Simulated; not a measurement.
# SiGe: a test of stability by relaxation, part 2 of 2

This session takes SiGe and sets out to disturb the structure and relax it again.

DFT PBEsol, scalar-relativistic, plane waves, PAW. The steps go on from the part before.

## 5. Relaxing from there

The input, input.yaml:

```yaml
crystal:
  lattice:
    - [3.9005969052, 0.0, 0.0]
    - [-1.9502984526, 3.3780160099, 0.0]
    - [0.0, 0.0, 12.8867855493]
  atoms:
    - { symbol: Si, position: [0.7127662808, 0.2510792338, 0.4783460995] }
    - { symbol: Si, position: [0.6205670525, 0.4155874328, 0.8962002431] }
    - { symbol: Si, position: [0.2727430005, 0.7314820997, 0.1864476925] }
    - { symbol: Si, position: [0.3939236662, 0.6018512337, 0.6880986501] }
    - { symbol: Ge, position: [0.7292311743, 0.3035375303, 0.2715042266] }
    - { symbol: Ge, position: [0.604102159, 0.3631291364, 0.7289484308] }
    - { symbol: Ge, position: [0.2293635229, 0.6259840958, -0.0195501794] }
    - { symbol: Ge, position: [0.4373031438, 0.7073492375, 0.5200028368] }
basis:
  ecutwfc: 420
kpoints:
  mp_grid: { grid: [6, 6, 2] }
hamiltonian:
  xc: pbesol
scf:
  occupations: { method: gaussian, width: 0.03 }
output:
  forces: true
  stress: true
  eigenvalues: true
relax:
  adjacent_minimum: "off"
  f_tol: 0.01
  max_steps: 80
  cell: { stress_tol: 0.1 }
```

Started as:

```
> dft run input.yaml --threads 1 --pin off --max-ram 2560MiB --backend cpu --events-out ev --progress --plain --runs-dir out
```

Log:

```text
Warning: RAYON_NUM_THREADS=1 ignored (pool sized by the plan → 1); use --threads N
Engine: dft, x86_64-unknown-linux-gnu
Pseudopotentials: kind: paw
Pseudopotential: Si, paw, valence charge 4, recommended cutoff 420 eV (normal), Si.paw
Pseudopotential: Ge, paw, valence charge 14, recommended cutoff 420 eV (normal), Ge.paw
Functional definition: PBEsol
  exchange = pbesol_x
  correlation = pbesol_c
Crystal: 8 atoms, lattice volume = 169.800 Å³
Basis set: ecut = 420 eV, 3379 PW (Γ), exchange–correlation on 54×54×180 points (8 copies of the dense FFT grid, shifted against one another)
Bands: 44, of which v1, the nominal top of the filled ones, is band 36 counted from 1 (35 counted from 0)
Symmetry: 1 space group operations
Space group: P1 (ITA 1), of the structure as read, at distance tolerance 5.5e-5 Å
k-points: 40 of 72 (time reversal used)
Non-local potential: Si, projectors of the file, l = 0: 2, l = 1: 2, l = 2: 2
Non-local potential: Ge, projectors of the file, l = 0: 2, l = 1: 2, l = 2: 3, l = 3: 1
PAW form: soft (Blöchl's): semilocal exchange-correlation on the pseudo side does not see the compensation charge
PAW frozen core: Si, regenerated for the run's functional, and the local potential with it (the file was generated under x = pbe(κ = 0.804, μ = 0.2195149727645171), c = pbe(β = 0.06672455060314922))
PAW frozen core: Ge, regenerated for the run's functional, and the local potential with it (the file was generated under x = pbe(κ = 0.804, μ = 0.2195149727645171), c = pbe(β = 0.06672455060314922))
PAW one-centre angular grid: Si, 110 points (default); XC on 64 Gauss nodes
PAW one-centre angular grid: Ge, 590 points (default); XC on 64 Gauss nodes
Initial density: superposition of atomic densities (neutral atoms: chi_scale 0, normalization atom), corrected by the library's trained network
Initial wavefunctions: pseudopotential atomic-orbital guess
Functional: x = pbesol(κ = 0.804, μ = 0.12345679012345678), c = pbesol(β = 0.046)
SCF iter   1: F=—  HF=-19486.794020 eV  |F-HF|=—  |Δ(HF+E_count)|=         —  Δρ=4.21e-3  dr2=4.56e-2  ethr=1.77e-3  ⟨swp⟩=7.2  Hψ=7419  notcnv=0  defer=8
preconditioner: auto → Resta (q_TF=auto, 2.365 Å⁻¹)  ε∞=5.3  [insulator: Δε(μ)=0.075 eV  Ē_g=7.786 eV  σ=0.030 eV  W_gap=0.92  n_scr=38 (ndim 8)  ℏωp=16.1 eV  f_vac=0.004  D(μ)=0.59/eV (n_scr^D=2)  ε∞_Penn≈5.3]
SCF iter   2: F=—  HF=-19486.787667 eV  |F-HF|=—  |Δ(HF+E_count)|=   6.35e-3  Δρ=2.22e-3  dr2=1.20e-2  ethr=6.33e-5  ⟨swp⟩=3.0  Hψ=3713  notcnv=0  defer=113
SCF iter   3: F=—  HF=-19486.785590 eV  |F-HF|=—  |Δ(HF+E_count)|=   2.08e-3  Δρ=6.28e-4  dr2=8.16e-4  ethr=1.67e-5  ⟨swp⟩=2.0  Hψ=2408  notcnv=0  defer=113
SCF iter   4: F=—  HF=-19486.785500 eV  |F-HF|=—  |Δ(HF+E_count)|=   8.98e-5  Δρ=2.18e-4  dr2=9.38e-5  ethr=1.13e-6  ⟨swp⟩=2.0  Hψ=2967  notcnv=0  defer=113
SCF iter   5: F=—  HF=-19486.785493 eV  |F-HF|=—  |Δ(HF+E_count)|=   7.03e-6  Δρ=8.71e-5  dr2=1.94e-5  ethr=1.30e-7  ⟨swp⟩=2.2  Hψ=3038  notcnv=0  defer=113
SCF iter   6: F=—  HF=-19486.785493 eV  |F-HF|=—  |Δ(HF+E_count)|=   2.04e-8  Δρ=2.37e-5  dr2=1.13e-6  ethr=2.70e-8  ⟨swp⟩=2.0  Hψ=2887  notcnv=0  defer=113
SCF iter   7: F=—  HF=-19486.785494 eV  |F-HF|=—  |Δ(HF+E_count)|=   5.45e-7  Δρ=9.96e-6  dr2=1.72e-7  ethr=1.57e-9  ⟨swp⟩=2.0  Hψ=3088  notcnv=0  defer=113
SCF iter   8: F=-19486.785494 eV  HF=-19486.785494 eV  |F-HF|=1.96e-8  |Δ(HF+E_count)|=   3.23e-8  Δρ=3.00e-6  dr2=2.43e-8  ethr=1.39e-10  ⟨swp⟩=9.7  Hψ=7656  notcnv=0
SCF 1 converged in 8 iterations: F = -19486.785494 eV  dr2 = 2.43e-8
relax step   1: F+E_penalty+E_count = -19486.78549363 eV  Δ(F+E_penalty+E_count) = +0.000e0 eV  max|allowed force component| = 2.614e1 eV/Å  Δτ_max = 0.0000 Å  P = +21.736 GPa  Ω = 169.800 Å³  (8 SCF iters, dr2 threshold 1.00e-7 eV, accepted)
Crystal: 8 atoms, lattice volume = 171.733 Å³
Basis set: ecut = 420 eV, 3399 PW (Γ), exchange–correlation on 54×54×180 points (8 copies of the dense FFT grid, shifted against one another)
Initial density: handed on by an earlier stage of this run
Initial wavefunctions: those handed on with the density
iter 1 solved again at ethr=1.95e-3 eV; its pass at ethr=3.10e-3 eV (dr2=1.40e0 eV) is discarded
SCF iter   1: F=—  HF=-19496.155871 eV  |F-HF|=—  |Δ(HF+E_count)|=         —  Δρ=1.82e-2  dr2=1.40e0  ethr=1.95e-3  ⟨swp⟩=1.2  Hψ=9936  notcnv=0
preconditioner: auto → Kerker (q_TF=auto, 2.360 Å⁻¹)  [metal: Δε(μ)=0.020 eV  Ē_g=7.783 eV  σ=0.030 eV  W_gap=0.33  n_scr=44 (ndim 8)  ℏωp=16.0 eV  f_vac=0.005  D(μ)=1.64/eV (n_scr^D=4)]
SCF iter   2: F=—  HF=-19495.981446 eV  |F-HF|=—  |Δ(HF+E_count)|=   1.74e-1  Δρ=1.05e-2  dr2=6.20e-1  ethr=1.94e-3  ⟨swp⟩=1.3  Hψ=1779  notcnv=0
SCF iter   3: F=—  HF=-19495.878425 eV  |F-HF|=—  |Δ(HF+E_count)|=   1.03e-1  Δρ=1.80e-3  dr2=2.57e-2  ethr=8.61e-4  ⟨swp⟩=3.1  Hψ=2808  notcnv=0
SCF iter   4: F=—  HF=-19495.877621 eV  |F-HF|=—  |Δ(HF+E_count)|=   8.04e-4  Δρ=9.51e-4  dr2=9.43e-3  ethr=3.58e-5  ⟨swp⟩=2.0  Hψ=3073  notcnv=0  defer=69
SCF iter   5: F=—  HF=-19495.875709 eV  |F-HF|=—  |Δ(HF+E_count)|=   1.91e-3  Δρ=3.67e-4  dr2=3.94e-3  ethr=1.31e-5  ⟨swp⟩=3.0  Hψ=3352  notcnv=0  defer=69
SCF iter   6: F=—  HF=-19495.875312 eV  |F-HF|=—  |Δ(HF+E_count)|=   3.98e-4  Δρ=2.59e-4  dr2=3.69e-4  ethr=5.47e-6  ⟨swp⟩=1.9  Hψ=1785  notcnv=0  defer=69
SCF iter   7: F=—  HF=-19495.875299 eV  |F-HF|=—  |Δ(HF+E_count)|=   1.23e-5  Δρ=1.08e-4  dr2=7.19e-5  ethr=5.13e-7  ⟨swp⟩=2.2  Hψ=3079  notcnv=0  defer=69
SCF iter   8: F=—  HF=-19495.875288 eV  |F-HF|=—  |Δ(HF+E_count)|=   1.12e-5  Δρ=5.27e-5  dr2=1.46e-5  ethr=9.98e-8  ⟨swp⟩=2.0  Hψ=3011  notcnv=0  defer=69
SCF iter   9: F=—  HF=-19495.875286 eV  |F-HF|=—  |Δ(HF+E_count)|=   2.15e-6  Δρ=2.22e-5  dr2=4.14e-6  ethr=2.03e-8  ⟨swp⟩=2.1  Hψ=3124  notcnv=0  defer=69
SCF iter  10: F=-19495.875285 eV  HF=-19495.875286 eV  |F-HF|=3.31e-7  |Δ(HF+E_count)|=   2.63e-9  Δρ=8.46e-6  dr2=5.51e-7  ethr=1.11e-9  ⟨swp⟩=7.3  Hψ=7127  notcnv=0
SCF 2 converged in 10 iterations: F = -19495.875285 eV  dr2 = 5.51e-7
relax step   2: F+E_penalty+E_count = -19495.87528550 eV  Δ(F+E_penalty+E_count) = -9.090e0 eV  max|allowed force component| = 7.275e0 eV/Å  Δτ_max = 0.1946 Å  P = +5.258 GPa  Ω = 171.733 Å³  energy of the carried Pulay correction = -3.355e-4 eV  (10 SCF iters, dr2 threshold 8.00e-7 eV, accepted)
Crystal: 8 atoms, lattice volume = 168.689 Å³
Basis set: ecut = 420 eV, 3337 PW (Γ), exchange–correlation on 54×54×180 points (8 copies of the dense FFT grid, shifted against one another)
iter 1 solved again at ethr=1.12e-3 eV; its pass at ethr=3.10e-3 eV (dr2=8.08e-1 eV) is discarded
SCF iter   1: F=—  HF=-19498.330641 eV  |F-HF|=—  |Δ(HF+E_count)|=         —  Δρ=1.19e-2  dr2=8.18e-1  ethr=1.12e-3  ⟨swp⟩=1.3  Hψ=9018  notcnv=0
preconditioner: auto → Kerker (q_TF=auto, 2.367 Å⁻¹)  [metal: Δε(μ)=0.015 eV  Ē_g=7.979 eV  σ=0.030 eV  W_gap=0.28  n_scr=42 (ndim 8)  ℏωp=16.2 eV  f_vac=0.004  D(μ)=2.02/eV (n_scr^D=4)]
SCF iter   2: F=—  HF=-19498.281453 eV  |F-HF|=—  |Δ(HF+E_count)|=   4.92e-2  Δρ=7.06e-3  dr2=4.59e-1  ethr=1.12e-3  ⟨swp⟩=1.0  Hψ=1760  notcnv=0
SCF iter   3: F=—  HF=-19498.240818 eV  |F-HF|=—  |Δ(HF+E_count)|=   4.06e-2  Δρ=2.21e-3  dr2=8.50e-3  ethr=6.37e-4  ⟨swp⟩=3.0  Hψ=2358  notcnv=0  defer=1
SCF iter   4: F=—  HF=-19498.239329 eV  |F-HF|=—  |Δ(HF+E_count)|=   1.49e-3  Δρ=7.47e-4  dr2=4.58e-3  ethr=1.18e-5  ⟨swp⟩=2.0  Hψ=3685  notcnv=0  defer=75
SCF iter   5: F=—  HF=-19498.238651 eV  |F-HF|=—  |Δ(HF+E_count)|=   6.78e-4  Δρ=3.48e-4  dr2=4.13e-3  ethr=6.36e-6  ⟨swp⟩=2.0  Hψ=2479  notcnv=0  defer=75
SCF iter   6: F=—  HF=-19498.238384 eV  |F-HF|=—  |Δ(HF+E_count)|=   2.67e-4  Δρ=1.71e-4  dr2=7.57e-4  ethr=5.73e-6  ⟨swp⟩=1.0  Hψ=1679  notcnv=0  defer=75
SCF iter   7: F=—  HF=-19498.238377 eV  |F-HF|=—  |Δ(HF+E_count)|=   7.13e-6  Δρ=6.09e-5  dr2=4.69e-5  ethr=1.05e-6  ⟨swp⟩=1.4  Hψ=1704  notcnv=0  defer=75
SCF iter   8: F=—  HF=-19498.238380 eV  |F-HF|=—  |Δ(HF+E_count)|=   3.85e-6  Δρ=3.77e-5  dr2=4.12e-6  ethr=6.51e-8  ⟨swp⟩=2.0  Hψ=3110  notcnv=0  defer=75
SCF iter   9: F=—  HF=-19498.238378 eV  |F-HF|=—  |Δ(HF+E_count)|=   2.18e-6  Δρ=1.44e-5  dr2=1.18e-6  ethr=1.11e-9  ⟨swp⟩=8.3  Hψ=8226  notcnv=0
SCF iter  10: F=-19498.238378 eV  HF=-19498.238378 eV  |F-HF|=1.34e-7  |Δ(HF+E_count)|=   1.40e-7  Δρ=4.09e-6  dr2=2.00e-7  ethr=1.11e-9  ⟨swp⟩=4.8  Hψ=6099  notcnv=0
SCF 3 converged in 10 iterations: F = -19498.238378 eV  dr2 = 2.00e-7
relax step   3: F+E_penalty+E_count = -19498.23837825 eV  Δ(F+E_penalty+E_count) = -2.363e0 eV  max|allowed force component| = 3.630e0 eV/Å  Δτ_max = 0.1949 Å  P = +2.476 GPa  Ω = 168.689 Å³  energy of the carried Pulay correction = +1.946e-4 eV  (10 SCF iters, dr2 threshold 8.00e-7 eV, accepted)
[... 12 lines left out ...]
relax step   4: F+E_penalty+E_count = -19499.19054111 eV  Δ(F+E_penalty+E_count) = -9.522e-1 eV  max|allowed force component| = 2.420e0 eV/Å  Δτ_max = 0.2000 Å  P = +1.488 GPa  Ω = 167.969 Å³  energy of the carried Pulay correction = +3.213e-4 eV  (7 SCF iters, dr2 threshold 8.00e-7 eV, accepted)
[... 12 lines left out ...]
relax step   5: F+E_penalty+E_count = -19499.66396372 eV  Δ(F+E_penalty+E_count) = -4.734e-1 eV  max|allowed force component| = 1.425e-1 eV/Å  Δτ_max = 0.2000 Å  P = +0.246 GPa  Ω = 169.334 Å³  energy of the carried Pulay correction = +8.150e-5 eV  (7 SCF iters, dr2 threshold 8.00e-7 eV, accepted)
[... 10 lines left out ...]
relax step   6: F+E_penalty+E_count = -19499.66654557 eV  Δ(F+E_penalty+E_count) = -2.582e-3 eV  max|allowed force component| = 3.224e-3 eV/Å  Δτ_max = 0.0203 Å  P = +0.032 GPa  Ω = 169.771 Å³  energy of the carried Pulay correction = +5.122e-6 eV  (5 SCF iters, dr2 threshold 8.00e-7 eV, accepted)
Initial wavefunctions: pseudopotential atomic-orbital guess (no wavefunctions were taken with the density)
iter 1 solved again at ethr=3.23e-7 eV; its pass at ethr=3.10e-3 eV (dr2=2.33e-4 eV) is discarded
SCF iter   1: F=—  HF=-19499.666517 eV  |F-HF|=—  |Δ(HF+E_count)|=         —  Δρ=6.23e-5  dr2=2.71e-7  ethr=3.23e-7  ⟨swp⟩=2.8  Hψ=10855  notcnv=0
preconditioner: auto → Resta (q_TF=auto, 2.365 Å⁻¹)  ε∞=5.0  [insulator: Δε(μ)=0.336 eV  Ē_g=8.055 eV  σ=0.030 eV  W_gap=1.00  n_scr=38 (ndim 8)  ℏωp=16.1 eV  f_vac=0.012  D(μ)=0.00/eV (n_scr^D=0)  ε∞_Penn≈5.0]
SCF iter   2: F=—  HF=-19499.666538 eV  |F-HF|=—  |Δ(HF+E_count)|=   2.12e-5  Δρ=3.15e-5  dr2=8.02e-8  ethr=3.76e-10  ⟨swp⟩=2.6  Hψ=3240  notcnv=0
SCF iter   3: F=—  HF=-19499.666547 eV  |F-HF|=—  |Δ(HF+E_count)|=   9.33e-6  Δρ=1.38e-5  dr2=2.65e-8  ethr=1.11e-10  ⟨swp⟩=2.6  Hψ=3281  notcnv=0
SCF iter   4: F=—  HF=-19499.666549 eV  |F-HF|=—  |Δ(HF+E_count)|=   2.16e-6  Δρ=1.38e-6  dr2=2.13e-9  ethr=3.68e-11  ⟨swp⟩=2.1  Hψ=2209  notcnv=0
SCF iter   5: F=—  HF=-19499.666549 eV  |F-HF|=—  |Δ(HF+E_count)|=   1.01e-8  Δρ=7.72e-7  dr2=3.37e-10  ethr=2.95e-12  ⟨swp⟩=2.0  Hψ=3194  notcnv=0
SCF iter   6: F=-19499.666549 eV  HF=-19499.666549 eV  |F-HF|=4.37e-11  |Δ(HF+E_count)|=   5.57e-9  Δρ=1.22e-7  dr2=3.78e-11  ethr=1.00e-12  ⟨swp⟩=4.5  Hψ=5631  notcnv=0
SCF 7 converged in 6 iterations: F = -19499.666549 eV  dr2 = 3.78e-11
relax step   7: F+E_penalty+E_count = -19499.66654920 eV  Δ(F+E_penalty+E_count) = -3.627e-6 eV  max|allowed force component| = 3.224e-3 eV/Å  Δτ_max = 0.0000 Å  P = +0.031 GPa  Ω = 169.771 Å³  stress off target by 5.84e-2 GPa  SCF on the basis re-selected at this cell (its energy is not comparable with the rows above)  (6 SCF iters)
basis re-selected at this cell: Δ(F+E_penalty+E_count) = -3.627e-6 eV, ΔP = -0.002 GPa vs the last step (what re-selecting the basis moved, of the pressure what is left beyond the Pulay correction that the steps carried, after the strain that the cell walked since its last selection, with what the two solves' SCF thresholds leave and, on support functions, any second-order correction that the steps lacked; it is no measure of the basis error at this ecutwfc). This SCF's stress stands 5.84e-2 GPa from its target on what of the cell is left free (relax.cell.stress_tol is 1.00e-1 GPa) and its largest allowed force component is 3.22e-3 eV/Å (relax.f_tol is 1.00e-2 eV/Å): within both
SCF converged after 6 iterations
Free energy (F): -19499.666549 eV
Harris-Foulkes:  -19499.666549 eV  (|F-HF|=4.37e-11)
Internal energy: -19499.666549 eV  (E = F + TS)
E sigma→0 (E₀):  -19499.666549 eV
Fermi energy:    7.819756 eV
--- Per-component energies (eV) ---
  E_band       = -610.194234
  E_kinetic    = 607.864060
  E_local      = -10602.993723  (includes V_loc(G=0)·N_el)
  E_nonlocal   = 1786.794297
  E_hartree    = 4656.307652
  E_xc         = -518.770245
  E_vxc        = -446.605160  (∫ρ·V_xc dr)
  E_paw        = -9914.522292  (= ΣΔE_a)
  E_vpaw       = -1267.870033  (= ΣTr[D̂ρ^β])
  E_aug_tail   = 0.001229  (compensation charges beyond the density's cutoff)
  E_ewald      = -5518.145515
  E_core_change = 3.797988  (= ΣΔE_core)
  E_smearing   = -0.000000  (= −TS)
  E_closure    = 0.000000  (closes the sum)
  Σ components = -19499.666549   (vs F -19499.666549, Δ=0.00e0)
--- Forces (eV/Å), atoms counted from 1 ---
  atom   1  Si    -0.00148459     0.00322385    -0.00197546
  atom   2  Si     0.00187407    -0.00103588    -0.00115156
  atom   3  Si    -0.00048937    -0.00053072    -0.00176895
  atom   4  Si    -0.00066945     0.00110616    -0.00059407
  atom   5  Ge     0.00065909    -0.00032512     0.00160530
  atom   6  Ge    -0.00011794    -0.00060028     0.00107813
  atom   7  Ge     0.00154844    -0.00056801     0.00112582
  atom   8  Ge    -0.00132030    -0.00126998     0.00168035
  max |Σ_I F_I| component: 4.39e-7 eV/Å
--- Stress (GPa, compression-positive) ---
        0.057163      -0.006000      -0.003010
       -0.006000       0.028303      -0.007824
       -0.003010      -0.007824       0.006269
  P = ⅓ Tr σ = 0.0306 GPa (0.306 kbar)
--- Band table (eV; the first three rows and the last of 40) ---
  k-point 0: bands = ["-16.9134", "-16.9133", "-16.9132", "-16.9131", "-16.9081", "-16.9081", "-16.9067", "-16.9067", "-16.9066", "-16.9066", "-16.9051", "-16.9051", "-16.8832", "-16.8832", "-16.8812", "-16.8812", "-16.8812", "-16.8812", "-16.8794", "-16.8794", "-5.0224", "-4.2574", "-4.2573", "-2.8525", "0.1547", "3.0906", "3.0906", "6.0581", "6.0605", "6.6764", "6.6772", "6.6790", "6.6795", "7.3524", "7.6497", "7.6522", "8.0344", "8.8370", "8.8371", "9.1503", "9.6744", "9.6757", "10.3075", "10.7219"]
  k-point 1: bands = ["-16.9134", "-16.9133", "-16.9132", "-16.9131", "-16.9078", "-16.9078", "-16.9076", "-16.9076", "-16.9057", "-16.9056", "-16.9055", "-16.9055", "-16.8827", "-16.8826", "-16.8825", "-16.8825", "-16.8800", "-16.8800", "-16.8798", "-16.8798", "-4.8266", "-4.8263", "-3.4192", "-3.4190", "1.1099", "1.1100", "5.4595", "5.4595", "6.2204", "6.2211", "6.2230", "6.2234", "7.2902", "7.2914", "7.2930", "7.2937", "8.2402", "8.2406", "9.6815", "9.6817", "10.0180", "10.0183", "10.0192", "10.0199"]
  k-point 2: bands = ["-16.9134", "-16.9130", "-16.9130", "-16.9119", "-16.9086", "-16.9068", "-16.9063", "-16.9063", "-16.9052", "-16.9051", "-16.9046", "-16.9034", "-16.8836", "-16.8825", "-16.8818", "-16.8817", "-16.8805", "-16.8805", "-16.8801", "-16.8786", "-4.7109", "-3.9495", "-3.9493", "-2.5400", "0.2590", "2.8958", "2.8961", "4.0825", "5.0659", "5.0665", "5.4089", "5.4989", "6.1396", "6.1401", "6.8123", "7.1267", "8.7965", "9.4460", "9.4466", "9.8449", "10.4552", "10.6204", "10.8608", "11.2277"]
  k-point 39: bands = ["-16.9156", "-16.9154", "-16.9126", "-16.9125", "-16.9058", "-16.9057", "-16.9034", "-16.9032", "-16.9019", "-16.9018", "-16.8997", "-16.8996", "-16.8844", "-16.8842", "-16.8822", "-16.8821", "-16.8788", "-16.8786", "-16.8764", "-16.8763", "-2.7705", "-2.7696", "-1.7188", "-1.7157", "-0.3748", "-0.3724", "0.7735", "0.7742", "3.6178", "3.6195", "4.6375", "4.6380", "5.2210", "5.2266", "5.7660", "5.7665", "8.1727", "8.1738", "8.4773", "8.4822", "10.2048", "10.2099", "11.0628", "11.0685"]
--- Relaxed structure (6 steps of the walk, 6 accepted, 1 SCFs on fresh bases) ---
  F+E_penalty+E_count = -19499.66654920 eV   max|allowed force component| = 3.224e-3 eV/Å   (the final SCF, on the basis selected at the relaxed cell)
  cell:  # Å, volume = 169.7705 Å³
    - [3.9021676452253757, 0.0001779279323660398, 0.00014898072227299708]
    - [-1.9509297325032127, 3.380132989776045, 0.00017383333375885787]
    - [0.000492202261749345, 0.0009473294956411396, 12.870967355301225]
  atoms:
    - { symbol: Si, position: [0.6669700233315573, 0.33288651449106177, 0.43735312192189085] }
    - { symbol: Si, position: [0.666226325354973, 0.33367318647626626, 0.9373499182180213] }
    - { symbol: Si, position: [0.33338671844649354, 0.6668700207800523, 0.18735505032030458] }
    - { symbol: Si, position: [0.33344963460816596, 0.666580409810585, 0.6873439830732792] }
    - { symbol: Ge, position: [0.666701832140499, 0.3334383550771531, 0.2501507268769237] }
    - { symbol: Ge, position: [0.6667338481575807, 0.33322133860010567, 0.7501478201867623] }
    - { symbol: Ge, position: [0.33287620038834376, 0.6670384678999908, 0.00015223811591142772] }
    - { symbol: Ge, position: [0.3336554175723873, 0.666291706864785, 0.5001451412869065] }
```

Wall time 95 s (1 thread of Intel Xeon 6975P-C (Granite Rapids), shared host); peak memory 0.56 GiB.

The steps of the relaxation:

```
step  energy from step 1 (eV/cell)  largest force component (eV/Å)  pressure (GPa)  volume (Å³)
   1                        0.0000                         26.1444           21.74       169.80
   2                       -9.0898                          7.2749            5.26       171.73
   3                      -11.4529                          3.6298            2.48       168.69
   4                      -12.4050                          2.4199            1.49       167.97
   5                      -12.8785                          0.1425            0.25       169.33
   6                      -12.8811                          0.0032            0.03       169.77
   7                      -12.8811                          0.0032            0.03       169.77
```

Step 1 is the start. Step 7 repeats the geometry before it on a plane-wave basis chosen anew for that cell, so its energy need not be comparable with the rows above.

|  | before | after | change |
| --- | --- | --- | --- |
| a (Å) | 3.901 | 3.902 | 0.0 % |
| b (Å) | 3.901 | 3.903 | +0.1 % |
| c (Å) | 12.887 | 12.871 | -0.1 % |
| γ (°) | 120.00 | 119.99 | 0.0 % |
| volume (Å³/atom) | 21.22 | 21.22 | 0.0 % |
| shortest distance (Å) | 1.606 | 2.394 | +49.0 % |
| space group (0.01 Å) | P1 | Cm | changed |

## 6. Outcome

The summary covers parts 1 to 2. Changes of volume or cell count from the first structure of part 1.

```
                                 quantity                                        value
                  cost of the disturbance                              1610.1 meV/atom
end of the relaxation, from the reference                                -0.0 meV/atom
                        final space group  P6_3mc (tolerance 0.05 Å; reference P6_3mc)
                            volume change                                      -0.02 %
```

What this shows: The relaxation returns to the undisturbed structure, within 1.5 meV/atom: a sign of a true local minimum against this disturbance. Where forces pass 15 eV/Å atoms stand far too close, the PAW spheres overlap strongly and those numbers are rough.
